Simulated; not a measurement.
**CH3Br (triplet): one geometry, many settings at distance Br1–H2 along a hydrogen transfer = 1.625 Å**

Aim: run CH3Br (triplet) at one geometry under a spread of methods and options, and see what each costs and gives.

Computed with an electronic-structure code, Gaussian basis. Level: the settings change from run to run.

8 further runs of the same task are left out: 2 for a mislabelled method, 5 that didn't finish, 1 set aside as unsound or not needed.

### 1 The geometry

The geometry derives from fragments relaxed apart (PBE0/def2-TZVP) and kept rigid, so it is no stationary point. A hydrogen atom is moved between rigid fragments. No spin-orbit coupling is included. The filled d shell of Br may be among the frozen orbitals whatever the setting's name suggests; the logs give the count.

5 atoms, charge 0, spin multiplicity 3.

Atoms are counted from 1 here; the program's logs count them from 0.

Bond lengths: Br1–H2 1.625 Å, H2–C3 1.244 Å, C3–H4 1.079 Å, C3–H5 1.079 Å. Angles: Br1–H2–C3 180.0°, H2–C3–H4 112.6°, H2–C3–H5 112.6°, H4–C3–H5 134.8°.

### 2 HF/cc-pVDZ

File in.yaml:

```yaml
crystal:
  periodic: [false, false, false]
  atoms:
    - {symbol: Br, position_ang: [-0.449930, 0.000000, 0.000000]}
    - {symbol: H, position_ang: [1.175070, 0.000000, 0.000000]}
    - {symbol: C, position_ang: [2.419070, 0.000000, 0.000000]}
    - {symbol: H, position_ang: [2.833538, 0.000000, 0.996161]}
    - {symbol: H, position_ang: [2.833538, 0.000000, -0.996161]}
basis:
  gaussian: {orbitals: cc-pVDZ}
magnetization: {spin_polarized: true, initial_magnetization: 2}
hamiltonian: {xc: hf}
accuracy: high
output: {forces: true, orbitals: {seedname: orbitals}}
```

On the command line:

```
$ dft run in.yaml --threads 1 --pin off --events-out ev --progress --plain --max-ram 2393MiB
```

The program printed:

```text
Functional definition: HF
  name "HF"
  cite "Fock, Z. Phys. 61, 126 (1930) doi:10.1007/BF01340294"
  parent pbe
  exchange = exact_x
  correlation = 0
1123 factors; integrals over basis functions are off by at most 4.7e-9 eV
mean field evaluation 1: about -71072.0765 eV, gradient 1.0e1 eV
mean field evaluation 2: about -71072.1055 eV, gradient 1.0e1 eV
mean field evaluation 4: about -71073.1441 eV, gradient 1.4e0 eV
mean field evaluation 8: about -71073.1775 eV, gradient 7.0e-2 eV
mean field evaluation 16: about -71069.9852 eV, gradient 1.4e1 eV
mean field -71073.17763475 eV, -2611.8911029472 hartree, gradient 8.6e-8 eV, S^2 2.047431; 0 other end points of the search recorded, 0 dependent functions left out
the calculation of the forces begins
reference -71073.17763475 eV, -2611.8911029472 hartree; 23, 21 occupied and 33, 35 virtual orbitals, 1123 factors
Total energy: -71073.17763475 eV, -2611.8911029472 hartree
Atom 0 at    -0.449930     0.000000     0.000000 Å, force    -1.764656     0.000000    -0.000000 eV/Å
Atom 1 at     1.175070     0.000000     0.000000 Å, force     2.072134    -0.000000     0.000000 eV/Å
Atom 2 at     2.419070     0.000000     0.000000 Å, force    -1.105973     0.000000     0.000000 eV/Å
Atom 3 at     2.833538     0.000000     0.996161 Å, force     0.399248     0.000000    -0.172766 eV/Å
Atom 4 at     2.833538     0.000000    -0.996161 Å, force     0.399248    -0.000000     0.172766 eV/Å
Dipole moment:     0.410358    -0.000000    -0.000000 e Å
```

Wall time 1.1 s (1 thread of AMD EPYC 9R45, shared host).

From the report: ⟨S²⟩ of the determinant 2.047 (pure triplet: 2.00).

### 3 HF/6-31G*

in.yaml: that of step 2 with these lines changed.

```diff
@@ -9,6 +9,5 @@
 basis:
-  gaussian: {orbitals: cc-pVDZ}
-magnetization: {spin_polarized: true, initial_magnetization: 2}
+  gaussian: {orbitals: "6-31G*"}
+magnetization: {spin_polarized: false, initial_magnetization: 2}
 hamiltonian: {xc: hf}
-accuracy: high
 output: {forces: true, orbitals: {seedname: orbitals}}
```

Launched as before.

The program printed (excerpt; [...] marks lines left out):

```text
Functional definition: HF
  name "HF"
  cite "Fock, Z. Phys. 61, 126 (1930) doi:10.1007/BF01340294"
  parent pbe
[...]
569 factors; integrals over basis functions are off by at most 1.0e-3 eV
[...]
mean field -71064.90223588 eV, -2611.5869876478 hartree, gradient 2.3e-5 eV, S^2 2.000000; 0 other end points of the search recorded, 0 dependent functions left out
[...]
reference -71064.90223588 eV, -2611.5869876478 hartree; 23, 21 occupied and 33, 35 virtual orbitals, 569 factors
Total energy: -71064.90223588 eV, -2611.5869876478 hartree
Atom 0 at    -0.449930     0.000000     0.000000 Å, force    -1.934513     0.000000    -0.000000 eV/Å
Atom 1 at     1.175070     0.000000     0.000000 Å, force     2.899289     0.000000     0.000000 eV/Å
Atom 2 at     2.419070     0.000000     0.000000 Å, force    -1.546401     0.000000     0.000000 eV/Å
Atom 3 at     2.833538     0.000000     0.996161 Å, force     0.290813    -0.000000    -0.558861 eV/Å
Atom 4 at     2.833538     0.000000    -0.996161 Å, force     0.290813     0.000000     0.558861 eV/Å
Dipole moment:     0.448590     0.000000    -0.000000 e Å
```

Wall time 0.51 s (1 thread of AMD EPYC 9R45, shared host).

### 4 CCSD(T)/6-31G*

in.yaml: that of step 3 with these lines changed.

```diff
@@ -10,4 +10,4 @@
   gaussian: {orbitals: "6-31G*"}
-magnetization: {spin_polarized: false, initial_magnetization: 2}
-hamiltonian: {xc: hf}
-output: {forces: true, orbitals: {seedname: orbitals}}
+magnetization: {spin_polarized: true, initial_magnetization: 2}
+hamiltonian: {xc: {name: r2SCAN}}
+correlation: {method: ccsd_t, electrons: outside_noble_gas}
```

Launched as before.

The program printed (excerpt; [...] marks lines left out):

```text
Functional definition: r2SCAN
  name "r2SCAN"
  cite "Furness, Kaplan, Ning, Perdew & Sun, J. Phys. Chem. Lett. 11, 8208 (2020) doi:10.1021/acs.jpclett.0c02405"
  cite "Furness, Kaplan, Ning, Perdew & Sun, J. Phys. Chem. Lett. 11, 9248 (2020) doi:10.1021/acs.jpclett.0c03077"
  parent r2scan
[...]
569 factors; integrals over basis functions are off by at most 1.0e-3 eV
[...]
mean field -71119.08119800 eV, -2613.5780277819 hartree, gradient 2.4e-6 eV, S^2 2.013779; 6 other end points of the search recorded, 0 dependent functions left out
15 core orbitals not correlated: weight in the atoms' cores, before any rotation towards them, 1.000 or more for the frozen orbitals, at most 0.000 for the correlated occupied ones
reference -71064.86649708 eV, -2611.5856742710 hartree; 8, 6 occupied and 33, 35 virtual orbitals, 569 factors
second order -6.06408558 eV of doubles, -0.18262543 eV of singles
cycle   1  -6.74572206 eV  change   -5.0e-1 eV  update   5.2e-2
[...]
cycle  10  -6.95833095 eV  change   -1.8e-6 eV  update   6.4e-6
perturbative correction -0.14248195 eV, -0.0052361152 hartree
Total energy: -71071.96730998 eV, -2611.8466243321 hartree
```

Run time: 4.2 s. Hardware: 1 thread of AMD EPYC 9R45, shared host.

From the report: ⟨S²⟩ of the determinant 2.014 (pure triplet: 2.00); correlation -7.1008 eV; T1 0.012; largest double amplitude 0.05. The orbitals are Kohn-Sham ones, so correlation energy and T1 don't compare with those on Hartree-Fock orbitals.

### 5 CCSD(T) on ROHF/cc-pVDZ

in.yaml: that of step 4 with these lines changed.

```diff
@@ -9,5 +9,5 @@
 basis:
-  gaussian: {orbitals: "6-31G*"}
-magnetization: {spin_polarized: true, initial_magnetization: 2}
-hamiltonian: {xc: {name: r2SCAN}}
+  gaussian: {orbitals: cc-pVDZ, point_charges: [{charge: 1.00, position_ang: [5.561, -0.230, 0.530]}]}
+magnetization: {spin_polarized: false, initial_magnetization: 2}
 correlation: {method: ccsd_t, electrons: outside_noble_gas}
+output: {forces: true}
```

The command is unchanged.

The program printed (excerpt; [...] marks lines left out):

```text
Functional definition: HF
  name "HF"
  cite "Fock, Z. Phys. 61, 126 (1930) doi:10.1007/BF01340294"
  parent pbe
[...]
577 factors; integrals over basis functions are off by at most 1.3e-3 eV
[...]
mean field -71072.67328051 eV, -2611.8725682707 hartree, gradient 7.5e-6 eV, S^2 2.000000; 14 other end points of the search recorded, 0 dependent functions left out
[...]
determinant -71072.67328051 eV, -2611.8725682707 hartree, with singles and doubles -71080.37846406 eV, -2612.1557285433 hartree
determinant -71071.74590577 eV, -2611.8384878774 hartree, with singles and doubles -71079.28730373 eV, -2612.1156291406 hartree
determinant -71071.73887866 eV, -2611.8382296359 hartree, with singles and doubles -71079.28470459 eV, -2612.1155336240 hartree
15 core orbitals not correlated: weight in the atoms' cores, before any rotation towards them, 1.000 or more for the frozen orbitals, at most 0.000 for the correlated occupied ones
reference -71072.67328051 eV, -2611.8725682707 hartree; 8, 6 occupied and 33, 35 virtual orbitals, 577 factors
second order -6.60526970 eV of doubles, -0.19779640 eV of singles
cycle   1  -7.70498622 eV  change    2.0e-4 eV  update   6.8e-4
[...]
cycle  12  -7.70499481 eV  change    9.1e-8 eV  update   1.9e-7
perturbative correction -0.15082791 eV, -0.0055428235 hartree
[...]
Total energy: -71080.52910323 eV, -2612.1612644306 hartree
Atom 0 at    -0.449930     0.000000     0.000000 Å, force    -1.684082    -0.000185     0.003235 eV/Å
Atom 1 at     1.175070     0.000000     0.000000 Å, force     2.376717     0.002478     0.028600 eV/Å
Atom 2 at     2.419070     0.000000     0.000000 Å, force    -1.769553    -0.045085    -0.056168 eV/Å
Atom 3 at     2.833538     0.000000     0.996161 Å, force     0.554528     0.022834     0.507280 eV/Å
Atom 4 at     2.833538     0.000000    -0.996161 Å, force     0.609384     0.018189    -0.458756 eV/Å
Dipole moment:    -0.012868     0.008196    -0.037020 e Å
```

Run time: 4.8 s. Hardware: 1 thread of AMD EPYC 9R45, shared host.

From the report: correlation -7.8558 eV; T1 0.020; largest double amplitude 0.05.

### 6 The runs in one table

Where basis and cores are those of an earlier UCCSDT(Q)/cc-pVDZ run (-71080.6539 eV), and the state is the same kind, the miss against it is given.

| level | correlated | functions | energy (eV) | from UCCSDT(Q) (meV) | time |
| --- | --- | --- | --- | --- | --- |
| HF/cc-pVDZ |  | 56 | -71073.1776 | 7476.3 | 1.1 s |
| HF/6-31G* |  | 56 | -71064.9022 |  | 0.51 s |
| CCSD(T)/6-31G* (on r2SCAN orbitals) | outside noble gas | 56 | -71071.9673 |  | 4.2 s |
| CCSD(T) on ROHF/cc-pVDZ (beside a point charge) | outside noble gas | 56 | -71080.5291 |  | 4.8 s |

### 7 Outcome

| quantity | value |
| --- | --- |
| runs | 4 |
| quickest | HF/6-31G*, 0.51 s |
| slowest | CCSD(T) on ROHF/cc-pVDZ (beside a point charge), 4.8 s |

**Reading.** Total energies in different bases, with other cores or another treatment of relativity can't be set against each other. CCSD(T) on ROHF/cc-pVDZ (beside a point charge) took 9 times as long as HF/6-31G*; the jobs differ in more than the method. Hartree-Fock, CASSCF and CASCI lack dynamic correlation by design.
